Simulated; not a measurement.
# MoS2: other elements on the same sites, part 2 of 4

Aim: put other elements on the sites of MoS2 (S → Te; Mo → Ru), relax each crystal within the symmetry of the start, and see how size, gap and stability follow.

DFT PBEsol, scalar-relativistic, plane waves, PAW. Earlier steps stand in the parts before.

## (5) Coarse relaxation (Te2Mo)

Contents of input.yaml:

```yaml
crystal:
  lattice:
    - [1.7578649567, 1.0149038059, 7.0302515557]
    - [-1.7578649567, 1.0149038059, 7.0302515557]
    - [0.0, -2.0298076119, 7.0302515557]
  atoms:
    - { symbol: Mo, position: [0.9997682906, 0.9997682906, 0.9997682906] }
    - { symbol: Te, position: [0.4157504955, 0.4157504955, 0.4157504955] }
    - { symbol: Te, position: [0.2504822139, 0.2504822139, 0.2504822139] }
basis:
  ecutwfc: 420
kpoints:
  mp_grid: { grid: [6, 6, 6] }
hamiltonian:
  xc: pbesol
scf:
  occupations: { method: gaussian, width: 0.1 }
output:
  forces: true
  stress: true
  eigenvalues: true
relax:
  adjacent_minimum: "off"
  f_tol: 0.05
  max_steps: 60
  cell: { stress_tol: 0.5 }
```

Run with:

```sh
> dft run input.yaml --threads 1 --pin off --max-ram 2560MiB --backend cpu --events-out ev --progress --plain --runs-dir out
```

The log of the run:

```text
Warning: RAYON_NUM_THREADS=1 ignored (pool sized by the plan → 1); use --threads N
basis.fft_grid_basis auto: the FFT boxes are laid along the combinations [[1, 0, -1], [0, 1, -1], [0, 0, 1]] of the cell's own vectors, 3.516, 3.516 and 7.317 Å long. The dense box has 24×24×50 points. Along the cell's own vectors, as sized, it would have 50×50×50, 4.34 times as many. Of the 6 symmetry operations that the crystal satisfies within crystal.symmetry.tolerance (time reversal apart; of a slab, those that keep its plane) the dense box along the cell's own vectors carries 6, and the one as laid loses 4 of those. basis.fft_grid_basis: typed keeps the cell's own vectors: state it where this run's energies or levels are differenced outside the engine with another run's, or held beside a run that keeps those vectors.
Engine: dft, x86_64-unknown-linux-gnu
Pseudopotentials: kind: paw
Pseudopotential: Mo, paw, valence charge 14, recommended cutoff 420 eV (normal), Mo.paw
Pseudopotential: Te, paw, valence charge 16, recommended cutoff 420 eV (normal), Te.paw
Functional definition: PBEsol
  exchange = pbesol_x
  correlation = pbesol_c
Crystal: 3 atoms, lattice volume = 75.255 Å³
Basis set: ecut = 420 eV, 1463 PW (Γ), FFT grids on a1−a3, a2−a3, a3, exchange–correlation on 48×48×100 points (8 copies of the dense FFT grid, shifted against one another)
Bands: 28, of which v1, the nominal top of the filled ones, is band 23 counted from 1 (22 counted from 0)
Symmetry: 6 space group operations
Space group: R3m (ITA 160), of the structure as read, at distance tolerance 4.2e-5 Å
k-points: 32 of 216 (time reversal used)
Non-local potential: Mo, projectors of the file, l = 0: 3, l = 1: 2, l = 2: 2, l = 3: 1
Non-local potential: Te, projectors of the file, l = 0: 2, l = 1: 2, l = 2: 2, l = 3: 2
PAW form: soft (Blöchl's): semilocal exchange-correlation on the pseudo side does not see the compensation charge
PAW frozen core: Mo, regenerated for the run's functional, and the local potential with it (the file was generated under x = pbe(κ = 0.804, μ = 0.2195149727645171), c = pbe(β = 0.06672455060314922))
PAW frozen core: Te, regenerated for the run's functional, and the local potential with it (the file was generated under x = pbe(κ = 0.804, μ = 0.2195149727645171), c = pbe(β = 0.06672455060314922))
PAW one-centre angular grid: Mo, 590 points (default); XC on 64 Gauss nodes
PAW one-centre angular grid: Te, 590 points (default); XC on 64 Gauss nodes
Initial density: superposition of atomic densities (neutral atoms: chi_scale 0, normalization atom), corrected by the library's trained network
Initial wavefunctions: pseudopotential atomic-orbital guess
Functional: x = pbesol(κ = 0.804, μ = 0.12345679012345678), c = pbesol(β = 0.046)
SCF iter   1: F=—  HF=-18701.297171 eV  |F-HF|=—  |Δ(HF+E_count)|=         —  Δρ=5.09e-3  dr2=1.05e-2  ethr=1.77e-3  ⟨swp⟩=6.0  Hψ=3817  notcnv=0
preconditioner: auto → Resta (q_TF=auto, 2.513 Å⁻¹)  ε∞=6.6  [insulator: Δε(μ)=0.770 eV  Ē_g=7.642 eV  σ=0.100 eV  W_gap=1.00  n_scr=22 (ndim 8)  ℏωp=18.2 eV  f_vac=0.031  D(μ)=0.00/eV (n_scr^D=0)  ε∞_Penn≈6.6]
SCF iter   2: F=—  HF=-18701.298300 eV  |F-HF|=—  |Δ(HF+E_count)|=   1.13e-3  Δρ=2.73e-3  dr2=3.11e-3  ethr=2.27e-5  ⟨swp⟩=2.1  Hψ=1452  notcnv=0
SCF iter   3: F=—  HF=-18701.298984 eV  |F-HF|=—  |Δ(HF+E_count)|=   6.84e-4  Δρ=1.43e-3  dr2=9.56e-4  ethr=6.75e-6  ⟨swp⟩=2.6  Hψ=1250  notcnv=0
SCF iter   4: F=—  HF=-18701.299243 eV  |F-HF|=—  |Δ(HF+E_count)|=   2.58e-4  Δρ=2.32e-4  dr2=2.83e-5  ethr=2.08e-6  ⟨swp⟩=2.1  Hψ=1064  notcnv=0
SCF iter   5: F=—  HF=-18701.299269 eV  |F-HF|=—  |Δ(HF+E_count)|=   2.60e-5  Δρ=5.61e-5  dr2=3.77e-6  ethr=6.15e-8  ⟨swp⟩=2.0  Hψ=1150  notcnv=0
SCF iter   6: F=—  HF=-18701.299272 eV  |F-HF|=—  |Δ(HF+E_count)|=   2.81e-6  Δρ=1.62e-5  dr2=2.87e-7  ethr=8.19e-9  ⟨swp⟩=2.0  Hψ=1117  notcnv=0
SCF iter   7: F=-18701.299272 eV  HF=-18701.299272 eV  |F-HF|=8.43e-9  |Δ(HF+E_count)|=   1.84e-7  Δρ=4.19e-6  dr2=1.71e-8  ethr=2.17e-10  ⟨swp⟩=9.1  Hψ=3841  notcnv=0
SCF 1 converged in 7 iterations: F = -18701.299272 eV  dr2 = 1.71e-8
relax step   1: F+E_penalty+E_count = -18701.29927172 eV  Δ(F+E_penalty+E_count) = +0.000e0 eV  max|allowed force component| = 8.216e-1 eV/Å  Δτ_max = 0.0000 Å  P = +2.883 GPa  Ω = 75.255 Å³  (7 SCF iters, dr2 threshold 1.00e-7 eV, accepted)
Crystal: 3 atoms, lattice volume = 73.791 Å³
Basis set: ecut = 420 eV, 1427 PW (Γ), FFT grids on a1−a3, a2−a3, a3, exchange–correlation on 48×48×100 points (8 copies of the dense FFT grid, shifted against one another)
Initial density: handed on by an earlier stage of this run
Initial wavefunctions: those handed on with the density
iter 1 solved again at ethr=6.40e-4 eV; its pass at ethr=3.10e-3 eV (dr2=2.94e-1 eV) is discarded
SCF iter   1: F=—  HF=-18701.119501 eV  |F-HF|=—  |Δ(HF+E_count)|=         —  Δρ=1.46e-2  dr2=2.94e-1  ethr=6.40e-4  ⟨swp⟩=1.0  Hψ=5352  notcnv=0
preconditioner: auto → Resta (q_TF=auto, 2.522 Å⁻¹)  ε∞=7.4  [insulator: Δε(μ)=0.527 eV  Ē_g=7.268 eV  σ=0.100 eV  W_gap=1.00  n_scr=22 (ndim 8)  ℏωp=18.3 eV  f_vac=0.004  D(μ)=0.00/eV (n_scr^D=0)  ε∞_Penn≈7.4]
SCF iter   2: F=—  HF=-18701.089444 eV  |F-HF|=—  |Δ(HF+E_count)|=   3.01e-2  Δρ=7.89e-3  dr2=8.69e-2  ethr=6.39e-4  ⟨swp⟩=1.2  Hψ=901  notcnv=0
SCF iter   3: F=—  HF=-18701.077800 eV  |F-HF|=—  |Δ(HF+E_count)|=   1.16e-2  Δρ=8.07e-4  dr2=4.48e-4  ethr=1.89e-4  ⟨swp⟩=1.9  Hψ=936  notcnv=0
SCF iter   4: F=—  HF=-18701.077919 eV  |F-HF|=—  |Δ(HF+E_count)|=   1.19e-4  Δρ=2.29e-4  dr2=3.67e-5  ethr=9.74e-7  ⟨swp⟩=2.9  Hψ=1752  notcnv=0
SCF iter   5: F=—  HF=-18701.077916 eV  |F-HF|=—  |Δ(HF+E_count)|=   3.12e-6  Δρ=5.59e-5  dr2=3.32e-6  ethr=7.97e-8  ⟨swp⟩=2.5  Hψ=1669  notcnv=0
SCF iter   6: F=-18701.077916 eV  HF=-18701.077916 eV  |F-HF|=2.02e-8  |Δ(HF+E_count)|=   4.14e-8  Δρ=1.09e-5  dr2=1.67e-7  ethr=6.52e-10  ⟨swp⟩=4.8  Hψ=3989  notcnv=0
SCF 2 converged in 6 iterations: F = -18701.077916 eV  dr2 = 1.67e-7
relax step   2: F+E_penalty+E_count = -18701.07791596 eV  Δ(F+E_penalty+E_count) = +2.214e-1 eV  max|allowed force component| = 1.717e0 eV/Å  Δτ_max = 0.1948 Å  P = -6.183 GPa  Ω = 73.791 Å³  energy of the carried Pulay correction = +2.817e-4 eV  (6 SCF iters, dr2 threshold 3.00e-7 eV, rejected (line search))
Crystal: 3 atoms, lattice volume = 74.576 Å³
iter 1 solved again at ethr=2.64e-4 eV; its pass at ethr=3.10e-3 eV (dr2=1.21e-1 eV) is discarded
SCF iter   1: F=—  HF=-18701.360995 eV  |F-HF|=—  |Δ(HF+E_count)|=         —  Δρ=9.43e-3  dr2=1.21e-1  ethr=2.64e-4  ⟨swp⟩=1.0  Hψ=4629  notcnv=0
preconditioner: auto → Resta (q_TF=auto, 2.517 Å⁻¹)  ε∞=7.0  [insulator: Δε(μ)=0.974 eV  Ē_g=7.461 eV  σ=0.100 eV  W_gap=1.00  n_scr=22 (ndim 8)  ℏωp=18.2 eV  f_vac=0.019  D(μ)=0.00/eV (n_scr^D=0)  ε∞_Penn≈7.0]
SCF iter   2: F=—  HF=-18701.346971 eV  |F-HF|=—  |Δ(HF+E_count)|=   1.40e-2  Δρ=4.82e-3  dr2=3.06e-2  ethr=2.64e-4  ⟨swp⟩=2.0  Hψ=1157  notcnv=0
SCF iter   3: F=—  HF=-18701.343462 eV  |F-HF|=—  |Δ(HF+E_count)|=   3.51e-3  Δρ=2.65e-3  dr2=4.45e-3  ethr=6.65e-5  ⟨swp⟩=2.0  Hψ=943  notcnv=0
SCF iter   4: F=—  HF=-18701.342353 eV  |F-HF|=—  |Δ(HF+E_count)|=   1.11e-3  Δρ=4.39e-4  dr2=1.74e-4  ethr=9.67e-6  ⟨swp⟩=1.9  Hψ=1079  notcnv=0
SCF iter   5: F=—  HF=-18701.342318 eV  |F-HF|=—  |Δ(HF+E_count)|=   3.47e-5  Δρ=8.91e-5  dr2=7.14e-6  ethr=3.77e-7  ⟨swp⟩=2.0  Hψ=1179  notcnv=0
SCF iter   6: F=—  HF=-18701.342312 eV  |F-HF|=—  |Δ(HF+E_count)|=   6.35e-6  Δρ=2.07e-5  dr2=7.14e-7  ethr=1.55e-8  ⟨swp⟩=2.2  Hψ=1170  notcnv=0
SCF iter   7: F=—  HF=-18701.342315 eV  |F-HF|=—  |Δ(HF+E_count)|=   3.56e-6  Δρ=4.19e-6  dr2=2.31e-8  ethr=1.55e-9  ⟨swp⟩=2.1  Hψ=1123  notcnv=0
SCF iter   8: F=-18701.342315 eV  HF=-18701.342315 eV  |F-HF|=9.46e-11  |Δ(HF+E_count)|=   3.78e-9  Δρ=1.27e-6  dr2=1.55e-9  ethr=6.52e-12  ⟨swp⟩=6.7  Hψ=3848  notcnv=0
SCF 3 converged in 8 iterations: F = -18701.342315 eV  dr2 = 1.55e-9
relax step   3: F+E_penalty+E_count = -18701.34231507 eV  Δ(F+E_penalty+E_count) = -4.304e-2 eV  max|allowed force component| = 1.298e-1 eV/Å  Δτ_max = 0.0697 Å  P = -0.568 GPa  Ω = 74.576 Å³  energy of the carried Pulay correction = +1.300e-4 eV  (8 SCF iters, accepted)
Crystal: 3 atoms, lattice volume = 74.537 Å³
Basis set: ecut = 420 eV, 1439 PW (Γ), FFT grids on a1−a3, a2−a3, a3, exchange–correlation on 48×48×100 points (8 copies of the dense FFT grid, shifted against one another)
iter 1 solved again at ethr=1.74e-6 eV; its pass at ethr=3.10e-3 eV (dr2=8.00e-4 eV) is discarded
SCF iter   1: F=—  HF=-18701.343636 eV  |F-HF|=—  |Δ(HF+E_count)|=         —  Δρ=7.05e-4  dr2=7.69e-4  ethr=1.74e-6  ⟨swp⟩=2.1  Hψ=3888  notcnv=0
preconditioner: auto → Resta (q_TF=auto, 2.517 Å⁻¹)  ε∞=6.9  [insulator: Δε(μ)=0.923 eV  Ē_g=7.520 eV  σ=0.100 eV  W_gap=1.00  n_scr=22 (ndim 8)  ℏωp=18.2 eV  f_vac=0.020  D(μ)=0.00/eV (n_scr^D=0)  ε∞_Penn≈6.9]
SCF iter   2: F=—  HF=-18701.343558 eV  |F-HF|=—  |Δ(HF+E_count)|=   7.84e-5  Δρ=3.56e-4  dr2=1.63e-4  ethr=1.67e-6  ⟨swp⟩=2.0  Hψ=1003  notcnv=0
SCF iter   3: F=—  HF=-18701.343535 eV  |F-HF|=—  |Δ(HF+E_count)|=   2.23e-5  Δρ=1.85e-4  dr2=1.96e-5  ethr=3.54e-7  ⟨swp⟩=2.0  Hψ=951  notcnv=0
SCF iter   4: F=—  HF=-18701.343531 eV  |F-HF|=—  |Δ(HF+E_count)|=   4.13e-6  Δρ=2.84e-5  dr2=6.50e-7  ethr=4.26e-8  ⟨swp⟩=2.2  Hψ=1171  notcnv=0
SCF iter   5: F=-18701.343531 eV  HF=-18701.343531 eV  |F-HF|=2.39e-9  |Δ(HF+E_count)|=   7.50e-8  Δρ=6.74e-6  dr2=3.71e-8  ethr=6.52e-10  ⟨swp⟩=6.1  Hψ=3676  notcnv=0
SCF 4 converged in 5 iterations: F = -18701.343531 eV  dr2 = 3.71e-8
relax step   4: F+E_penalty+E_count = -18701.34353106 eV  Δ(F+E_penalty+E_count) = -1.216e-3 eV  max|allowed force component| = 8.158e-3 eV/Å  Δτ_max = 0.0090 Å  P = -0.004 GPa  Ω = 74.537 Å³  energy of the carried Pulay correction = +1.374e-4 eV  (5 SCF iters, dr2 threshold 3.00e-7 eV, accepted)
Initial wavefunctions: pseudopotential atomic-orbital guess (no wavefunctions were taken with the density)
iter 1 solved again at ethr=1.39e-7 eV; its pass at ethr=3.10e-3 eV (dr2=6.40e-5 eV) is discarded
SCF iter   1: F=—  HF=-18701.343390 eV  |F-HF|=—  |Δ(HF+E_count)|=         —  Δρ=1.45e-5  dr2=5.40e-8  ethr=1.39e-7  ⟨swp⟩=3.9  Hψ=6335  notcnv=0
preconditioner: auto → Resta (q_TF=auto, 2.517 Å⁻¹)  ε∞=6.9  [insulator: Δε(μ)=0.920 eV  Ē_g=7.523 eV  σ=0.100 eV  W_gap=1.00  n_scr=22 (ndim 8)  ℏωp=18.2 eV  f_vac=0.019  D(μ)=0.00/eV (n_scr^D=0)  ε∞_Penn≈6.9]
SCF iter   2: F=—  HF=-18701.343391 eV  |F-HF|=—  |Δ(HF+E_count)|=   1.29e-6  Δρ=7.95e-6  dr2=2.21e-8  ethr=1.17e-10  ⟨swp⟩=2.3  Hψ=1625  notcnv=0
SCF iter   3: F=—  HF=-18701.343391 eV  |F-HF|=—  |Δ(HF+E_count)|=   8.27e-9  Δρ=1.93e-6  dr2=6.36e-9  ethr=4.81e-11  ⟨swp⟩=2.9  Hψ=1660  notcnv=0
SCF iter   4: F=—  HF=-18701.343391 eV  |F-HF|=—  |Δ(HF+E_count)|=  3.60e-10  Δρ=1.33e-6  dr2=3.11e-9  ethr=6.52e-12  ⟨swp⟩=6.2  Hψ=3482  notcnv=0
SCF iter   5: F=-18701.343391 eV  HF=-18701.343391 eV  |F-HF|=1.53e-10  |Δ(HF+E_count)|=  1.67e-10  Δρ=4.61e-7  dr2=3.42e-10  ethr=6.52e-12  ⟨swp⟩=4.0  Hψ=2371  notcnv=0
SCF 5 converged in 5 iterations: F = -18701.343391 eV  dr2 = 3.42e-10
relax step   5: F+E_penalty+E_count = -18701.34339134 eV  Δ(F+E_penalty+E_count) = +1.397e-4 eV  max|allowed force component| = 8.128e-3 eV/Å  Δτ_max = 0.0000 Å  P = -0.004 GPa  Ω = 74.537 Å³  stress off target by 9.63e-3 GPa  SCF on the basis re-selected at this cell (its energy is not comparable with the rows above)  (5 SCF iters)
basis re-selected at this cell: Δ(F+E_penalty+E_count) = +1.397e-4 eV, ΔP = +0.000 GPa vs the last step (what re-selecting the basis moved, of the pressure what is left beyond the Pulay correction that the steps carried, after the strain that the cell walked since its last selection, with what the two solves' SCF thresholds leave and, on support functions, any second-order correction that the steps lacked; it is no measure of the basis error at this ecutwfc). This SCF's stress stands 9.63e-3 GPa from its target on what of the cell is left free (relax.cell.stress_tol is 5.00e-1 GPa) and its largest allowed force component is 8.13e-3 eV/Å (relax.f_tol is 5.00e-2 eV/Å): within both
SCF converged after 5 iterations
Free energy (F): -18701.343391 eV
Harris-Foulkes:  -18701.343391 eV  (|F-HF|=1.53e-10)
Internal energy: -18701.343391 eV  (E = F + TS)
E sigma→0 (E₀):  -18701.343391 eV
Fermi energy:    12.828360 eV
--- Per-component energies (eV) ---
  E_band       = -573.177726
  E_kinetic    = 805.933108
  E_local      = -3734.458566  (includes V_loc(G=0)·N_el)
  E_nonlocal   = -469.577679
  E_hartree    = 2085.294699
  E_xc         = -430.464865
  E_vxc        = -438.587890  (∫ρ·V_xc dr)
  E_paw        = -12314.326469  (= ΣΔE_a)
  E_vpaw       = -907.075543  (= ΣTr[D̂ρ^β])
  E_aug_tail   = -0.000315  (compensation charges beyond the density's cutoff)
  E_ewald      = -4644.702236
  E_core_change = 0.958930  (= ΣΔE_core)
  E_smearing   = -0.000000  (= −TS)
  E_closure    = 0.000000  (closes the sum)
  Σ components = -18701.343391   (vs F -18701.343391, Δ=0.00e0)
--- Forces (eV/Å), atoms counted from 1 ---
  atom   1  Mo     0.00000000     0.00000000    -0.00012748
  atom   2  Te    -0.00000000     0.00000000    -0.00800084
  atom   3  Te    -0.00000000    -0.00000000     0.00812773
  max |Σ_I F_I| component: 5.95e-7 eV/Å
--- Stress (GPa, compression-positive) ---
       -0.000663       0.000000       0.000000
        0.000000      -0.000663       0.000000
        0.000000       0.000000      -0.009631
  P = ⅓ Tr σ = -0.0037 GPa (-0.037 kbar)
--- Band table (eV; the first three rows and the last of 32) ---
  k-point 0: bands = ["-48.2949", "-24.2153", "-24.2153", "-24.2029", "-24.2029", "-24.1490", "-24.1490", "-24.1382", "-24.1382", "-24.1299", "-24.1179", "-22.5037", "-22.3263", "-22.3263", "-0.7023", "0.6415", "6.4764", "10.6063", "10.6063", "11.2918", "11.3870", "11.3870", "11.9868", "15.3621", "15.3621", "15.8514", "15.8514", "18.0943"]
  k-point 1: bands = ["-48.2924", "-24.2126", "-24.2091", "-24.2078", "-24.1972", "-24.1513", "-24.1511", "-24.1449", "-24.1388", "-24.1271", "-24.1149", "-22.4846", "-22.3643", "-22.3333", "-0.3025", "0.8863", "6.9256", "9.7907", "10.2805", "10.9118", "10.9395", "11.3551", "12.1311", "14.1949", "14.7549", "15.1404", "15.5832", "18.8082"]
  k-point 2: bands = ["-48.2874", "-24.2206", "-24.2064", "-24.1970", "-24.1859", "-24.1579", "-24.1548", "-24.1524", "-24.1401", "-24.1226", "-24.1086", "-22.4470", "-22.4396", "-22.3472", "0.7265", "1.4976", "7.5010", "8.2587", "8.7095", "10.1864", "11.0273", "11.2308", "11.6850", "13.5456", "14.1714", "15.5703", "15.7087", "17.7948"]
  k-point 31: bands = ["-48.2949", "-24.2154", "-24.2154", "-24.2028", "-24.2028", "-24.1500", "-24.1500", "-24.1372", "-24.1372", "-24.1287", "-24.1191", "-22.5038", "-22.3263", "-22.3263", "-0.4008", "0.1663", "7.7290", "9.2529", "10.5901", "10.5901", "11.4087", "11.4087", "12.3779", "15.5410", "15.5410", "15.6495", "15.6495", "18.6031"]
--- Relaxed structure (4 steps of the walk, 3 accepted, 1 SCFs on fresh bases) ---
  F+E_penalty+E_count = -18701.34339134 eV   max|allowed force component| = 8.128e-3 eV/Å   (the final SCF, on the basis selected at the relaxed cell)
  cell:  # Å, volume = 74.5373 Å³
    - [1.7497898730751964, 1.0102416542285855, 7.027669958137208]
    - [-1.7497898730751964, 1.0102416542285855, 7.027669958137208]
    - [-9.456168512801962e-19, -2.0204833085071527, 7.027669958130023]
  atoms:
    - { symbol: Mo, position: [0.9997332849461845, 0.9997332849461845, 0.9997332849461845] }
    - { symbol: Te, position: [0.41862986727683393, 0.41862986727683393, 0.41862986727683393] }
    - { symbol: Te, position: [0.24763784777698186, 0.24763784777698186, 0.24763784777698186] }
```

Wall time 47 s (1 thread of Intel Xeon Platinum 8259CL at 2.50GHz (Skylake/Cascade Lake), shared host); peak memory 0.42 GiB.

The steps of the relaxation:

```
step  E - E(step 1) (eV/cell)  largest force component (eV/Å)  pressure (GPa)  volume (Å³)
   1                   0.0000                          0.8216            2.88        75.25
   2                   0.2214                          1.7171           -6.18        73.79
   3                  -0.0430                          0.1298           -0.57        74.58
   4                  -0.0443                          0.0082            0.00        74.54
   5                  -0.0441                          0.0081            0.00        74.54
```

Step 1 is the start. Step 5 repeats the geometry before it on a plane-wave basis chosen anew for that cell, so its energy need not be comparable with the rows above. Step 2 was tried and not accepted.

Lengths and angles in the start's conventional setting:

|  | before | after | change |
| --- | --- | --- | --- |
| a (Å) | 3.516 | 3.500 | -0.5 % |
| b (Å) | 3.516 | 3.500 | -0.5 % |
| c (Å) | 21.091 | 21.083 | 0.0 % |
| volume (Å³/atom) | 25.08 | 24.85 | -1.0 % |
| shortest distance (Å) | 2.675 | 2.707 | +1.2 % |
| space group (0.01 Å) | R3m | R3m | same |

Forces and stress were held to the start's 6 operations: a distortion of lower symmetry was not tested.

(Part 2 of 4 ends here.)
